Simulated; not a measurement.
# Cs2NaScCl6: normal modes, part 4 of 4

The task, for Cs2NaScCl6: relax the cell and get the zone-centre phonons.

DFT PBEsol, scalar-relativistic, plane waves, PAW.

**5. The same system, input altered**

input.yaml

```yaml
crystal:
  lattice:
    - [0.0, 5.2105219256, 5.2105219256]
    - [5.2105219256, 0.0, 5.2105219256]
    - [5.2105219256, 5.2105219256, 0.0]
  atoms:
    - { symbol: Cs, position: [0.75, 0.75, 0.75], spin: 1.0 }
    - { symbol: Cs, position: [0.25, 0.25, 0.25], spin: -4.0 }
    - { symbol: Na, position: [0.5, 0.5, 0.5], spin: 1.0 }
    - { symbol: Sc, position: [0.0, 0.0, 0.0], spin: -2.0 }
    - { symbol: Cl, position: [0.762900178, 0.237099822, 0.237099822], spin: -1.0 }
    - { symbol: Cl, position: [0.237099822, 0.237099822, 0.762900178], spin: 4.0 }
    - { symbol: Cl, position: [0.237099822, 0.762900178, 0.762900178], spin: 0.5 }
    - { symbol: Cl, position: [0.237099822, 0.762900178, 0.237099822], spin: 1.0 }
    - { symbol: Cl, position: [0.762900178, 0.237099822, 0.762900178], spin: 2.0 }
    - { symbol: Cl, position: [0.762900178, 0.762900178, 0.237099822], spin: -1.0 }
basis:
  ecutwfc: 420
kpoints:
  mp_grid: { grid: [4, 4, 4] }
hamiltonian:
  xc: pbesol
scf:
  occupations: { method: gaussian, width: 0.05 }
  mixing: { preconditioner: local_kerker }
output:
  forces: true
  eigenvalues: true
  stress: true
magnetization:
  spin_polarized: true
```

Run with:

```bash
dft run input.yaml --threads 2 --pin off --max-ram 5120MiB --backend cpu --events-out ev --progress --plain --runs-dir out
```

Log:

```text
Warning: where an SCF of this run starts from atoms to list the orders of its open shells, Cs (site 1, from 0) starts with -1.00 μB on its 6s shell, in the place of the -4.00 μB that the deck gives it: its open shells can hold no more by Hund's first rule. To start from spheres of the given moment, type scf.initial_density.shell_occupations: []
Warning: where an SCF of this run starts from atoms to list the orders of its open shells, Sc (site 3, from 0) starts with -1.00 μB on its 3d shell, in the place of the -2.00 μB that the deck gives it: its open shells can hold no more by Hund's first rule. To start from spheres of the given moment, type scf.initial_density.shell_occupations: []
Warning: where an SCF of this run starts from atoms to list the orders of its open shells, Cl (site 5, from 0) starts with 1.00 μB on its 3p shell, in the place of the 4.00 μB that the deck gives it: its open shells can hold no more by Hund's first rule. To start from spheres of the given moment, type scf.initial_density.shell_occupations: []
Warning: where an SCF of this run starts from atoms to list the orders of its open shells, Cl (site 8, from 0) starts with 1.00 μB on its 3p shell, in the place of the 2.00 μB that the deck gives it: its open shells can hold no more by Hund's first rule. To start from spheres of the given moment, type scf.initial_density.shell_occupations: []
Warning: RAYON_NUM_THREADS=2 ignored (pool sized by the plan → 2); use --threads N
Engine: dft, x86_64-unknown-linux-gnu
Pseudopotentials: kind: paw
Pseudopotential: Cs, paw, valence charge 9, recommended cutoff 420 eV (normal), Cs.paw
Pseudopotential: Na, paw, valence charge 9, recommended cutoff 420 eV (normal), Na.paw
Pseudopotential: Sc, paw, valence charge 11, recommended cutoff 420 eV (normal), Sc.paw
Pseudopotential: Cl, paw, valence charge 7, recommended cutoff 420 eV (normal), Cl.paw
Functional definition: PBEsol
  exchange = pbesol_x
  correlation = pbesol_c
Crystal: 10 atoms, lattice volume = 282.927 Å³
Basis set: ecut = 420 eV, 5577 PW (Γ), exchange–correlation on 100×100×100 points (8 copies of the dense FFT grid, shifted against one another)
Bands: 59, of which v1, the nominal top of the filled ones, is band 40 counted from 1 (39 counted from 0)
Symmetry: 1 space group operations
Space group: P1 (ITA 1), of the structure as read, at distance tolerance 6.6e-5 Å
Magnetic group: BNS 1.1 (UNI 1), of the structure as read, at distance tolerance 6.6e-5 Å
k-points: 36 of 64 (time reversal used)
Non-local potential: Cs, projectors of the file, l = 0: 3, l = 1: 2, l = 2: 2, l = 3: 2
Non-local potential: Na, projectors of the file, l = 0: 3, l = 1: 2, l = 2: 1
Non-local potential: Sc, projectors of the file, l = 0: 3, l = 1: 2, l = 2: 3, l = 3: 1
Non-local potential: Cl, projectors of the file, l = 0: 2, l = 1: 2, l = 2: 2
PAW form: soft (Blöchl's): semilocal exchange-correlation on the pseudo side does not see the compensation charge
PAW frozen core: Cs, regenerated for the run's functional, and the local potential with it (the file was generated under x = pbe(κ = 0.804, μ = 0.2195149727645171), c = pbe(β = 0.06672455060314922))
PAW frozen core: Na, regenerated for the run's functional, and the local potential with it (the file was generated under x = pbe(κ = 0.804, μ = 0.2195149727645171), c = pbe(β = 0.06672455060314922))
PAW frozen core: Sc, regenerated for the run's functional, and the local potential with it (the file was generated under x = pbe(κ = 0.804, μ = 0.2195149727645171), c = pbe(β = 0.06672455060314922))
PAW frozen core: Cl, regenerated for the run's functional, and the local potential with it (the file was generated under x = pbe(κ = 0.804, μ = 0.2195149727645171), c = pbe(β = 0.06672455060314922))
PAW one-centre angular grid: Cs, 194 points (default); XC on 64 Gauss nodes
PAW one-centre angular grid: Na, 110 points (default); XC on 64 Gauss nodes
PAW one-centre angular grid: Sc, 590 points (default); XC on 64 Gauss nodes
PAW one-centre angular grid: Cl, 110 points (default); XC on 64 Gauss nodes
Initial density: superposition of atomic densities (chi_scale 0.1, normalization cell, long waves kept (reshape's long-wave potential 0.00 eV rms))
Starting moments: Σ|m| = 17.5 μB on 10 of 10 sites
Initial wavefunctions: pseudopotential atomic-orbital guess
Functional: x = pbesol(κ = 0.804, μ = 0.12345679012345678), c = pbesol(β = 0.046)
spin=Collinear: local-Kerker preconditioning applied to the charge; magnetization (m = ρ↑ − ρ↓) channel mixes plain (no charge-response kernel on spin).
SCF iter   1: F=—  HF=-21147.574975 eV  |F-HF|=—  |Δ(HF+E_count)|=         —  Δρ=3.73e-2 (↑3.73e-2 ↓2.75e-2)  dr2=9.19e0  dr2_m=1.46e0  M=0.000 μB ∫|m|=0.536 μB  β_m=0.30  ethr=3.10e-3  ⟨swp⟩=7.5  Hψ=21041  notcnv=0  defer=119
Mixer restart at iter 1: flushing history
SCF iter   2: F=—  HF=-21145.597725 eV  |F-HF|=—  |Δ(HF+E_count)|=    1.98e0  Δρ=2.51e-2 (↑2.51e-2 ↓1.92e-2)  dr2=4.32e0  dr2_m=7.53e-1  M=0.000 μB ∫|m|=0.394 μB  β_m=0.60  ethr=3.10e-3  ⟨swp⟩=3.0  Hψ=8002  notcnv=0  defer=986
SCF iter   3: F=—  HF=-21144.555596 eV  |F-HF|=—  |Δ(HF+E_count)|=    1.04e0  Δρ=4.40e-3 (↑3.79e-3 ↓4.40e-3)  dr2=3.76e-1  dr2_m=9.69e-3  M=0.000 μB ∫|m|=0.075 μB  β_m=0.80  ethr=3.10e-3  ⟨swp⟩=3.0  Hψ=7510  notcnv=0  defer=986
SCF iter   4: F=—  HF=-21144.632730 eV  |F-HF|=—  |Δ(HF+E_count)|=   7.71e-2  Δρ=1.08e-3 (↑1.08e-3 ↓1.04e-3)  dr2=3.07e-2  dr2_m=5.02e-5  M=0.000 μB ∫|m|=0.003 μB  β_m=0.90  ethr=4.70e-4  ⟨swp⟩=3.1  Hψ=7414  notcnv=0  defer=976
SCF iter   5: F=—  HF=-21144.622325 eV  |F-HF|=—  |Δ(HF+E_count)|=   1.04e-2  Δρ=4.12e-4 (↑3.61e-4 ↓4.12e-4)  dr2=2.57e-3  dr2_m=1.27e-5  M=0.000 μB ∫|m|=0.004 μB  β_m=0.94  ethr=3.84e-5  ⟨swp⟩=2.1  Hψ=6942  notcnv=0  defer=976
SCF iter   6: F=—  HF=-21144.623664 eV  |F-HF|=—  |Δ(HF+E_count)|=   1.34e-3  Δρ=1.29e-4 (↑1.07e-4 ↓1.29e-4)  dr2=3.65e-4  dr2_m=1.89e-6  M=0.000 μB ∫|m|=0.001 μB  β_m=0.97  ethr=3.21e-6  ⟨swp⟩=2.0  Hψ=7418  notcnv=0  defer=976
SCF iter   7: F=—  HF=-21144.623576 eV  |F-HF|=—  |Δ(HF+E_count)|=   8.77e-5  Δρ=4.00e-5 (↑3.97e-5 ↓4.00e-5)  dr2=1.84e-5  dr2_m=5.84e-9  M=0.000 μB ∫|m|=0.000 μB  β_m=0.99  ethr=4.56e-7  ⟨swp⟩=2.0  Hψ=6399  notcnv=0  defer=976
SCF iter   8: F=—  HF=-21144.623619 eV  |F-HF|=—  |Δ(HF+E_count)|=   4.21e-5  Δρ=1.44e-5 (↑1.44e-5 ↓1.42e-5)  dr2=3.51e-6  dr2_m=1.02e-9  M=0.000 μB ∫|m|=0.000 μB  β_m=0.94  ethr=2.30e-8  ⟨swp⟩=2.0  Hψ=6571  notcnv=0  defer=976
SCF iter   9: F=—  HF=-21144.623617 eV  |F-HF|=—  |Δ(HF+E_count)|=   1.37e-6  Δρ=3.94e-6 (↑3.68e-6 ↓3.94e-6)  dr2=2.87e-7  dr2_m=5.29e-10  M=0.000 μB ∫|m|=0.000 μB  β_m=0.97  ethr=4.39e-9  ⟨swp⟩=2.0  Hψ=6337  notcnv=0  defer=976
SCF iter  10: F=—  HF=-21144.623617 eV  |F-HF|=—  |Δ(HF+E_count)|=   5.08e-8  Δρ=2.04e-6 (↑2.04e-6 ↓1.97e-6)  dr2=1.13e-7  dr2_m=3.27e-11  M=0.000 μB ∫|m|=0.000 μB  β_m=0.98  ethr=3.58e-10  ⟨swp⟩=2.6  Hψ=7325  notcnv=0  defer=976
SCF iter  11: F=-21144.623617 eV  HF=-21144.623617 eV  |F-HF|=8.55e-10  |Δ(HF+E_count)|=   2.55e-8  Δρ=2.99e-7 (↑2.99e-7 ↓2.92e-7)  dr2=1.08e-9  dr2_m=2.89e-12  M=0.000 μB ∫|m|=0.000 μB  ethr=1.25e-10  ⟨swp⟩=14.7  Hψ=24222  notcnv=0
SCF 1 converged in 11 iterations: F = -21144.623617 eV  dr2 = 1.08e-9
Step cancelled. What follows is not a result of the run: it is the report of the last solve that finished, which converged after 11 SCF iterations.
Magnetization: 0.0000 μB (40.0000 up, 40.0000 down)
Absolute magnetization: 0.0000 μB (∫|ρ↑−ρ↓|, with the PAW one-centre terms)
Spin contamination: 0.0000 ħ² per cell (⟨S²⟩ above its minimum at these occupations)
Per-site moments (μB) at R_I (Å): [(-1.0778369375526686e-8, 1.5208244370012016), (9.74912675636581e-9, 1.5208244370012016), (3.8109955976522676e-8, 1.1301238919133425), (-1.924622174216599e-7, 1.0192164023966575), (-1.988260637231096e-7, 1.0192164023966575), (1.996776230727018e-7, 1.0192164023966575), (1.0076015686641308e-7, 1.0192164023966575), (1.9274875436514202e-7, 1.0192164023966575), (1.9192855055337529e-7, 1.0192164023966575), (-2.0144602983162967e-7, 1.0192164023966575)]
Free energy (F): -21144.623617 eV
Harris-Foulkes:  -21144.623617 eV  (|F-HF|=8.55e-10)
Internal energy: -21144.623617 eV  (E = F + TS)
E sigma→0 (E₀):  -21144.623617 eV
Fermi energy:    4.484419 eV
--- Per-component energies (eV) ---
  E_band       = -619.881886
  E_kinetic    = 1635.372182
  E_local      = -4574.970149  (includes V_loc(G=0)·N_el)
  E_nonlocal   = 431.743309
  E_hartree    = 1615.769651
  E_xc         = -1126.669938
  E_vxc        = -1163.595743  (∫ρ·V_xc dr)
  E_paw        = -15001.988966  (= ΣΔE_a)
  E_vpaw       = -179.971907  (= ΣTr[D̂ρ^β])
  E_aug_tail   = 0.000567  (compensation charges beyond the density's cutoff)
  E_ewald      = -4124.822904
  E_core_change = 0.942632  (= ΣΔE_core)
  E_smearing   = -0.000000  (= −TS)
  E_closure    = -0.000000  (closes the sum)
  Σ components = -21144.623617   (vs F -21144.623617, Δ=0.00e0)
--- Forces (eV/Å), atoms counted from 1 ---
  atom   1  Cs     0.00000008     0.00000003    -0.00000007
  atom   2  Cs     0.00000004    -0.00000004    -0.00000009
  atom   3  Na    -0.00000015     0.00000000     0.00000013
  atom   4  Sc    -0.00000039     0.00000006     0.00000026
  atom   5  Cl     0.00465832    -0.00000002    -0.00000005
  atom   6  Cl     0.00000001    -0.00000001     0.00465816
  atom   7  Cl    -0.00465805     0.00000000    -0.00000003
  atom   8  Cl     0.00000001     0.00465824    -0.00000005
  atom   9  Cl     0.00000005    -0.00465825    -0.00000003
  atom  10  Cl     0.00000005    -0.00000001    -0.00465827
  max |Σ_I F_I| component: 3.02e-8 eV/Å
--- Stress (GPa, compression-positive) ---
       -0.014760      -0.000000      -0.000000
       -0.000000      -0.014759      -0.000000
       -0.000000      -0.000000      -0.014759
  P = ⅓ Tr σ = -0.0148 GPa (-0.148 kbar)
--- Band table (eV; the first three rows and the last of 72) ---
  k-point 0 ↑: bands = ["-46.4798", "-45.3431", "-24.0640", "-24.0640", "-24.0640", "-18.5738", "-18.5738", "-18.5738", "-16.3123", "-16.2914", "-10.6870", "-10.1990", "-10.1990", "-10.1990", "-10.1496", "-10.1496", "-3.3515", "-3.3515", "-3.3515", "-3.1863", "-3.1863", "-3.1863", "-0.6939", "0.5810", "0.5810", "0.5810", "0.8758", "0.8758", "0.8822", "0.8822", "0.8822", "1.8425", "1.8425", "1.8425", "2.2770", "2.2770", "2.2770", "2.5007", "2.5007", "2.5007", "6.4758", "6.4758", "6.4758", "8.1150", "8.3535", "8.3535", "8.7744", "8.7744", "9.3601", "9.3601", "9.3601", "9.9594", "10.1345", "10.3550", "10.3550", "10.3550", "11.9661", "11.9661", "12.9912"]
  k-point 1 ↑: bands = ["-46.4798", "-45.3431", "-24.0640", "-24.0640", "-24.0640", "-18.5738", "-18.5738", "-18.5738", "-16.3085", "-16.2938", "-10.6511", "-10.2594", "-10.1967", "-10.1967", "-10.1548", "-10.1548", "-3.3034", "-3.3034", "-3.2391", "-3.1839", "-3.1839", "-3.1269", "-0.5029", "0.3866", "0.5857", "0.5857", "0.7572", "0.8986", "0.8986", "0.9294", "0.9294", "1.6931", "1.6931", "1.8450", "1.9162", "2.2235", "2.2235", "2.3519", "2.3519", "2.4094", "6.5279", "6.5635", "6.5635", "8.2260", "8.2260", "8.7135", "9.2010", "9.2010", "9.5642", "9.8700", "9.8700", "10.2928", "10.5821", "10.6018", "10.6018", "10.8097", "11.5950", "11.5950", "12.4557"]
  k-point 2 ↑: bands = ["-46.4798", "-45.3431", "-24.0640", "-24.0640", "-24.0640", "-18.5738", "-18.5738", "-18.5738", "-16.3005", "-16.3004", "-10.6000", "-10.3350", "-10.1937", "-10.1937", "-10.1608", "-10.1608", "-3.2261", "-3.2261", "-3.2098", "-3.2098", "-3.0960", "-3.0870", "-0.2320", "0.1460", "0.5960", "0.5960", "0.7026", "0.9486", "0.9486", "0.9575", "0.9575", "1.3350", "1.5400", "1.5400", "2.0367", "2.1760", "2.1760", "2.2006", "2.2006", "2.2715", "6.5708", "6.6360", "6.6360", "8.1465", "8.1465", "9.5123", "9.6436", "10.0296", "10.0296", "10.0518", "10.0518", "10.6911", "10.9739", "10.9739", "11.2008", "11.2008", "11.2579", "11.7820", "12.0829"]
  k-point 35 ↓: bands = ["-46.4798", "-45.3431", "-24.0640", "-24.0640", "-24.0640", "-18.5738", "-18.5738", "-18.5738", "-16.3005", "-16.3004", "-10.6000", "-10.3350", "-10.1937", "-10.1937", "-10.1608", "-10.1608", "-3.2261", "-3.2261", "-3.2098", "-3.2098", "-3.0960", "-3.0870", "-0.2320", "0.1460", "0.5960", "0.5960", "0.7026", "0.9486", "0.9486", "0.9575", "0.9575", "1.3350", "1.5400", "1.5400", "2.0367", "2.1760", "2.1760", "2.2006", "2.2006", "2.2715", "6.5708", "6.6360", "6.6360", "8.1465", "8.1465", "9.5123", "9.6436", "10.0296", "10.0296", "10.0518", "10.0518", "10.6911", "10.9739", "10.9739", "11.2008", "11.2008", "11.2579", "11.7820", "12.0829"]
End of that report.
Error: SIGTERM received: cancelled by the caller after 0 completed passes of a stability check
```

Wall time 54 s (2 threads of Intel Xeon Platinum 8488C (Sapphire Rapids), shared host).

**6. What went wrong**

The job was cancelled at its limit on wall time, after 0 passes of a stability check.

**7. Harmonic modes of this cell**

input.yaml

```yaml
crystal:
  lattice:
    - [0.0, 5.2105219256, 5.2105219256]
    - [5.2105219256, 0.0, 5.2105219256]
    - [5.2105219256, 5.2105219256, 0.0]
  atoms:
    - { symbol: Cs, position: [0.75, 0.75, 0.75] }
    - { symbol: Cs, position: [0.25, 0.25, 0.25] }
    - { symbol: Na, position: [0.5, 0.5, 0.5] }
    - { symbol: Sc, position: [0.0, 0.0, 0.0] }
    - { symbol: Cl, position: [0.762900178, 0.237099822, 0.237099822] }
    - { symbol: Cl, position: [0.237099822, 0.237099822, 0.762900178] }
    - { symbol: Cl, position: [0.237099822, 0.762900178, 0.762900178] }
    - { symbol: Cl, position: [0.237099822, 0.762900178, 0.237099822] }
    - { symbol: Cl, position: [0.762900178, 0.237099822, 0.762900178] }
    - { symbol: Cl, position: [0.762900178, 0.762900178, 0.237099822] }
basis:
  ecutwfc: 420
kpoints:
  mp_grid: { grid: [4, 4, 4] }
hamiltonian:
  xc: pbesol
scf:
  occupations: { method: gaussian, width: 0.05 }
output:
  eigenvalues: true
phonons:
  method: fd
  supercell: [1, 1, 1]
  amplitude: 0.02
  eigenvectors: true
  dielectric: false
```

Run with:

```bash
dft run input.yaml --threads 2 --pin off --max-ram 5120MiB --backend cpu --events-out ev --progress --plain --runs-dir out
```

Log (excerpt; [...] marks lines left out):

```text
Warning: RAYON_NUM_THREADS=2 ignored (pool sized by the plan → 2); use --threads N
[...]
Pseudopotentials: kind: paw
Pseudopotential: Cs, paw, valence charge 9, recommended cutoff 420 eV (normal), Cs.paw
Pseudopotential: Na, paw, valence charge 9, recommended cutoff 420 eV (normal), Na.paw
Pseudopotential: Sc, paw, valence charge 11, recommended cutoff 420 eV (normal), Sc.paw
Pseudopotential: Cl, paw, valence charge 7, recommended cutoff 420 eV (normal), Cl.paw
[...]
  ASR residual per site (eV/Å²): 2.14e-4 2.14e-4 1.44e-3 8.10e-3 3.85e-3 3.85e-3 3.85e-3 3.85e-3 3.85e-3 3.85e-3
  Γ frequencies (cm⁻¹): 0.00 0.00 0.00 33.90 33.90 33.90 44.80 44.80 44.80 56.60 56.60 56.60 86.50 86.50 86.50 123.77 123.77 123.77 135.10 135.10 135.10 192.46 192.46 192.46 212.92 212.92 289.47 297.01 297.01 297.01
  density of states and harmonic sums: on the 10×10×10 q-mesh, interpolated from the force constants of a 1×1×1 supercell (no non-analytic term)
  largest difference from the sums on the solved wave vectors: F 7.88e-1 eV, S 1.05e-3 and C_V 2.58e-4 eV/K
[...]
```

Run time: 43 s. Hardware: 2 threads of Intel Xeon Platinum 8488C (Sapphire Rapids), shared host; peak memory 0.84 GiB.

Wavenumbers in cm⁻¹, from the file of eigenvectors (i: imaginary; no LO–TO term): 1: 0, 2: 0, 3: 0, 4: 34, 5: 34, 6: 34, 7: 45, 8: 45, 9: 45, 10: 57, 11: 57, 12: 57, 13: 86, 14: 86, 15: 86, 16: 124, 17: 124, 18: 124, 19: 135, 20: 135, 21: 135, 22: 192, 23: 192, 24: 192, 25: 213, 26: 213, 27: 289, 28: 297, 29: 297, 30: 297. Three modes near zero are the rigid translations.

**8. Results**

This closing draws on all 4 parts. Changes of volume or cell count from the first structure of part 1.

```
                                                                                            quantity                                                                         value
                                                                         relaxed cell (conventional)  a = 10.421 Å, b = 10.421 Å, c = 10.421 Å, α = 90.00°, β = 90.00°, γ = 90.00°
                                                                                space group (0.01 Å)                                                               Fm-3m (No. 225)
                                                                                              volume                                                                 28.29 Å³/atom
                             formation energy (elements from runs with the same settings, not shown)                                                                 -2.15 eV/atom
                                                                                               modes                                                         30 from 0 to 297 cm⁻¹
step 5, run with starting moments, preconditioner local_kerker, spin_polarized true (against step 4)                                                    out of time, 11 SCF cycles
```

In words: Relaxation lowered the volume by 6.7 %. The cell is stable against its own zone-centre modes, which says nothing of other wave vectors.
